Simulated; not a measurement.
# CH₈InNSiTe: a spread of methods and bases, part 2 of 2

Gaussian basis; the settings change from run to run. Earlier steps stand in the parts before.

## (6) wB97/STO-3G

This run has a grid of angular degree 11.

File in.yaml:

```yaml
crystal:
  periodic: [false, false, false]
  atoms:
    - {symbol: C, position_ang: [-1.986793, 0.163124, 1.690938]}
    - {symbol: In, position_ang: [-0.429456, 0.133535, 0.212141]}
    - {symbol: N, position_ang: [0.229904, 1.926452, -0.426430]}
    - {symbol: Si, position_ang: [0.893090, -1.768382, -0.889196]}
    - {symbol: Te, position_ang: [2.848802, -0.825838, -2.151388]}
    - {symbol: H, position_ang: [-2.221633, 1.191432, 1.966922]}
    - {symbol: H, position_ang: [-1.673716, -0.384432, 2.580913]}
    - {symbol: H, position_ang: [-2.885211, -0.313641, 1.295726]}
    - {symbol: H, position_ang: [-0.203587, 2.806697, -0.200100]}
    - {symbol: H, position_ang: [0.864451, 2.022998, -1.202883]}
    - {symbol: H, position_ang: [1.347621, -2.820709, 0.063666]}
    - {symbol: H, position_ang: [0.100863, -2.468872, -1.939657]}
    - {symbol: H, position_ang: [3.115676, 0.337627, -1.000643]}
basis:
  gaussian: {orbitals: STO-3G, final_grid: {core_spheres: 5, valence_spheres: 4, degree: 11}}
hamiltonian: {xc: {name: wB97}}
output: {forces: true}
```

Launch:

```sh
dft run in.yaml --threads 2 --pin off --events-out ev --progress --plain --max-ram 32768MiB --backend cpu
```

Log (excerpt; [...] marks lines left out):

```text
Functional definition: wB97
  name "wB97"
  cite "Chai & Head-Gordon, J. Chem. Phys. 128, 084106 (2008) doi:10.1063/1.2834918"
  cite "Becke, J. Chem. Phys. 107, 8554 (1997) doi:10.1063/1.475007"
[...]
  # The coefficients of nought are those of the uniform gas.
[...]
      + integral(e_c_pw_opposite_spin*poly(b97_u_opposite, 1, cos1, cos2, cos3, cos4))
1005 factors; integrals over basis functions are off by at most 7.0e-5 eV
293 factors; integrals over basis functions are off by at most 3.5e-6 eV
[...]
mean field -343339.89574119 eV, -12617.5084443489 hartree, gradient 6.2e-5 eV, S^2 0.000000; 0 other end points of the search recorded, 0 dependent functions left out
[...]
reference -343339.89572329 eV, -12617.5084436911 hartree; 68, 68 occupied and 13, 13 virtual orbitals, 1005 factors
Total energy: -343339.89572329 eV, -12617.5084436911 hartree
[...]
Atom 3 at     0.893090    -1.768382    -0.889196 Å, force    -0.793148    -0.087675     0.048709 eV/Å
Atom 4 at     2.848802    -0.825838    -2.151388 Å, force    -0.225695     0.065878     0.679095 eV/Å
Atom 5 at    -2.221633     1.191432     1.966922 Å, force    -0.142130     0.027143     0.141099 eV/Å
Atom 6 at    -1.673716    -0.384432     2.580913 Å, force    -0.156142     0.034812     0.222238 eV/Å
Atom 7 at    -2.885211    -0.313641     1.295726 Å, force    -0.213626     0.001074     0.172450 eV/Å
Atom 8 at    -0.203587     2.806697    -0.200100 Å, force    -0.463926     1.389310     0.097963 eV/Å
Atom 9 at     0.864451     2.022998    -1.202883 Å, force     0.878200     0.515437    -1.067867 eV/Å
Atom 10 at     1.347621    -2.820709     0.063666 Å, force    -0.221345     0.755899    -0.766143 eV/Å
Atom 11 at     0.100863    -2.468872    -1.939657 Å, force     0.608710     0.460004     0.851753 eV/Å
Atom 12 at     3.115676     0.337627    -1.000643 Å, force     0.016600    -0.287717    -0.355108 eV/Å
Dipole moment:    -0.458878     0.203801     0.389102 e Å
```

Run time: 2.7 s. Hardware: 2 threads of AMD EPYC 7R13, shared host.

Largest force 5.606 eV/Å, dipole 3.05 D.

## (7) wB97M-V/x2c-TZVPPall

This run has a grid of angular degree 47.

Edit in.yaml of step 6 so:

```diff
@@ -17,4 +17,4 @@
 basis:
-  gaussian: {orbitals: STO-3G, final_grid: {core_spheres: 5, valence_spheres: 4, degree: 11}}
-hamiltonian: {xc: {name: wB97}}
+  gaussian: {orbitals: x2c-TZVPPall, final_grid: {core_spheres: 20, valence_spheres: 16, degree: 47}}
+hamiltonian: {xc: {name: wB97M-V}}
 output: {forces: true}
```

Launch:

```sh
dft run in.yaml --threads 2 --pin off --events-out ev --progress --plain --max-ram 32768MiB --backend cuda --devices 0, --max-vram 18GiB
```

Log (excerpt; [...] marks lines left out):

```text
Functional definition: wB97M-V
  name "wB97M-V"
  cite "Mardirossian & Head-Gordon, J. Chem. Phys. 144, 214110 (2016) doi:10.1063/1.4952647"
  cite "Becke, J. Chem. Phys. 107, 8554 (1997) doi:10.1063/1.475007"
  cite "Vydrov & Van Voorhis, J. Chem. Phys. 133, 244103 (2010) doi:10.1063/1.3521275"
  # Of w^i u^j: cxij and so on, Table III.
[...]
  gx(w, u) = 1 - cx + cx01*u + cx10*w
  gss(w, u) = css00 + css04*u^4 + css10*w + css20*w^2 + css43*w^4*u^3
  gos(w, u) = cos00 + cos10*w + (cos20 + cos21*u)*w^2 + (cos60 + cos61*u)*w^6
[...]
      + integral(e_c_pw_mod_opposite_spin*gos(b97_w_opposite, b97_u_opposite)) + vv10(b, c)
2340 factors; their error is unknown
442 factors; integrals over basis functions are off by at most 8.8e-6 eV
[...]
Atom 3 at     0.893090    -1.768382    -0.889196 Å, force    -0.054670    -0.144312     0.001882 eV/Å
Atom 4 at     2.848802    -0.825838    -2.151388 Å, force    -0.047965     0.045864     0.101422 eV/Å
Atom 5 at    -2.221633     1.191432     1.966922 Å, force     0.003907    -0.094856    -0.009682 eV/Å
Atom 6 at    -1.673716    -0.384432     2.580913 Å, force    -0.044619     0.048755    -0.064985 eV/Å
Atom 7 at    -2.885211    -0.313641     1.295726 Å, force     0.061451     0.042871     0.053533 eV/Å
Atom 8 at    -0.203587     2.806697    -0.200100 Å, force     0.038396    -0.019157    -0.027034 eV/Å
Atom 9 at     0.864451     2.022998    -1.202883 Å, force    -0.019531     0.027387     0.028609 eV/Å
Atom 10 at     1.347621    -2.820709     0.063666 Å, force    -0.048713     0.134518    -0.126444 eV/Å
Atom 11 at     0.100863    -2.468872    -1.939657 Å, force     0.093564     0.080836     0.128146 eV/Å
Atom 12 at     3.115676     0.337627    -1.000643 Å, force    -0.011598    -0.055425    -0.053606 eV/Å
Dipole moment:    -0.308324     0.091587     0.171335 e Å
```

Wall time 13 s (1 × H100 (card shared with other runs) with 2 threads of AMD EPYC 7R13, shared host); peak host memory 1.1 GiB.

Largest force 0.191 eV/Å, dipole 1.75 D.

## (8) RPBE/def2-SVP

Set apart from the defaults: D3(BJ) with three-body dispersion.

Edit in.yaml of step 7 so:

```diff
@@ -17,4 +17,3 @@
 basis:
-  gaussian: {orbitals: x2c-TZVPPall, final_grid: {core_spheres: 20, valence_spheres: 16, degree: 47}}
-hamiltonian: {xc: {name: wB97M-V}}
-output: {forces: true}
+  gaussian: {orbitals: def2-SVP}
+hamiltonian: {xc: {name: RPBE}, dispersion: d3bjatm}
```

Launch:

```sh
dft run in.yaml --threads 2 --pin off --events-out ev --progress --plain --max-ram 32768MiB --backend cpu
```

Log:

```text
Functional definition: RPBE
  name "RPBE"
  cite "Hammer, Hansen & Nørskov, Phys. Rev. B 59, 7413 (1999) doi:10.1103/PhysRevB.59.7413"
  cite "Perdew, Burke & Ernzerhof, Phys. Rev. Lett. 77, 3865 (1996) doi:10.1103/PhysRevLett.77.3865"
  parameter kappa = 0.804
  parameter beta = 0.06672455060314922
  exchange = rpbe_x(kappa = kappa, mu = beta*pi^2/3)
  correlation = pbe_c(beta = beta)
1626 factors; their error is unknown
mean field evaluation 1: about -22983.7297 eV, gradient 8.5e1 eV
mean field evaluation 2: about -22899.4852 eV, gradient 1.6e2 eV
mean field evaluation 4: about -22999.6570 eV, gradient 2.1e1 eV
mean field evaluation 8: about -23000.8750 eV, gradient 1.9e-1 eV
mean field evaluation 16: about -23000.8132 eV, gradient 5.0e-4 eV
mean field -23000.81319502 eV, -845.2642944060 hartree, gradient 8.1e-5 eV, S^2 0.000000; 0 other end points of the search recorded, 0 dependent functions left out
reference -23000.81324545 eV, -845.2642962590 hartree; 40, 40 occupied and 98, 98 virtual orbitals, 1626 factors
Total energy: -23003.10245913 eV, -845.3484233103 hartree
```

It took 2.2 s on 2 threads of AMD EPYC 7R13, shared host.

## (9) r2SCAN0/def2-TZVPP

This run has a point charge of 2.00 e beside it, D3(BJ) dispersion.

Edit in.yaml of step 8 so:

```diff
@@ -17,3 +17,4 @@
 basis:
-  gaussian: {orbitals: def2-SVP}
-hamiltonian: {xc: {name: RPBE}, dispersion: d3bjatm}
+  gaussian: {orbitals: def2-TZVPP, point_charges: [{charge: 2.00, position_ang: [7.455, -0.147, -0.538]}]}
+hamiltonian: {xc: {name: r2SCAN0}, dispersion: d3bj}
+output: {forces: true}
```

Launch:

```sh
dft run in.yaml --threads 2 --pin off --events-out ev --progress --plain --max-ram 32768MiB --backend cuda --devices 0, --max-vram 18GiB
```

Log (excerpt; [...] marks lines left out):

```text
Warning: the engine holds no damping parameters fitted to this dispersion correction and functional, so the run takes those fitted to r2scan0 beside the three-body term, which d3bj leaves out (hamiltonian.dispersion, under Limitations)
Functional definition: r2SCAN0
  name "r2SCAN0"
  cite "Bursch, Neugebauer, Ehlert & Grimme, J. Chem. Phys. 156, 134105 (2022) doi:10.1063/5.0086040"
  cite "Furness, Kaplan, Ning, Perdew & Sun, J. Phys. Chem. Lett. 11, 8208 (2020) doi:10.1021/acs.jpclett.0c02405"
  cite "Furness, Kaplan, Ning, Perdew & Sun, J. Phys. Chem. Lett. 11, 9248 (2020) doi:10.1021/acs.jpclett.0c03077"
  parent r2scan
[...]
2017 factors; their error is unknown
[...]
mean field -23005.75668957 eV, -845.4459644798 hartree, gradient 1.1e-5 eV, S^2 0.000000; 0 other end points of the search recorded, 0 dependent functions left out
[...]
reference -23005.75670617 eV, -845.4459650899 hartree; 40, 40 occupied and 276, 276 virtual orbitals, 2017 factors
[...]
Atom 2 at     0.229904     1.926452    -0.426430 Å, force     0.305009    -0.092512    -0.086737 eV/Å
Atom 3 at     0.893090    -1.768382    -0.889196 Å, force    -0.511587    -0.416792     0.324749 eV/Å
Atom 4 at     2.848802    -0.825838    -2.151388 Å, force     0.688898     0.107173     0.015328 eV/Å
Atom 5 at    -2.221633     1.191432     1.966922 Å, force     0.104567    -0.165425    -0.115421 eV/Å
Atom 6 at    -1.673716    -0.384432     2.580913 Å, force    -0.059625     0.090768    -0.163867 eV/Å
Atom 7 at    -2.885211    -0.313641     1.295726 Å, force     0.182871     0.084117     0.054037 eV/Å
Atom 8 at    -0.203587     2.806697    -0.200100 Å, force     0.064526    -0.187432    -0.074195 eV/Å
Atom 9 at     0.864451     2.022998    -1.202883 Å, force    -0.240853     0.086638     0.135446 eV/Å
Atom 10 at     1.347621    -2.820709     0.063666 Å, force     0.103261     0.121674    -0.157620 eV/Å
Atom 11 at     0.100863    -2.468872    -1.939657 Å, force     0.255264     0.131310     0.018708 eV/Å
Atom 12 at     3.115676     0.337627    -1.000643 Å, force    -0.111521     0.131560    -0.020306 eV/Å
Dipole moment:    -1.393559     0.034549     0.360351 e Å
```

Run time: 11 s. Hardware: 1 × H100 (card shared with other runs) with 2 threads of AMD EPYC 7R13, shared host; peak host memory 0.94 GiB.

Largest force 0.735 eV/Å, dipole 6.92 D.

## (10) The runs in one table

```csv
level,charge,multiplicity,geometry,functions,energy (eV),time
PBE0-DH/def2-TZVPP,0,1,shaken,316,-22994.421,13 s
PBE-QIDH/x2c-TZVPPall,0,1,relaxed,336,-355397.783,19 s
r2SCAN/def2-SVP,0,1,shaken,138,-22999.976,12 s
B97M-V/x2c-TZVPPall,0,1,relaxed,336,-355396.088,16 s
wB97/STO-3G,0,1,relaxed,81,-343339.896,2.7 s
wB97M-V/x2c-TZVPPall,0,1,relaxed,336,-355432.955,13 s
RPBE/def2-SVP,0,1,relaxed,138,-23003.102,2.2 s
r2SCAN0/def2-TZVPP,0,1,"relaxed, point charge",316,-23005.883,11 s
```

## (11) Outcome

What follows sums up all 2 parts.

| quantity | value |
| --- | --- |
| runs | 8 |
| quickest | RPBE/def2-SVP, 2.2 s |
| slowest | PBE-QIDH/x2c-TZVPPall, 19 s |
| spread of total energies, same state and geometry | 332429.9 eV |
| dipole, same state and geometry | 1.60 to 3.05 D |

Run time spans a factor of 8, from RPBE/def2-SVP to PBE-QIDH/x2c-TZVPPall. The jobs differ in tasks and options as well as level. Total energies at one charge and spin differ by 332430 eV between levels, so only differences within one level mean anything. Some of these runs are scalar-relativistic and others not, which shifts the totals of all-electron atoms past neon by eV; core potentials, where a basis has them, take the core out of the total altogether. At the PBE0-D4/def2-TZVP geometry and in the same state, runs without warnings or point charges leave forces up to 5.61 eV/Å (wB97/STO-3G), against 6.7 eV/Å where the atoms were moved. At that geometry and state the dipole changes by 91 % between the lowest and highest value.
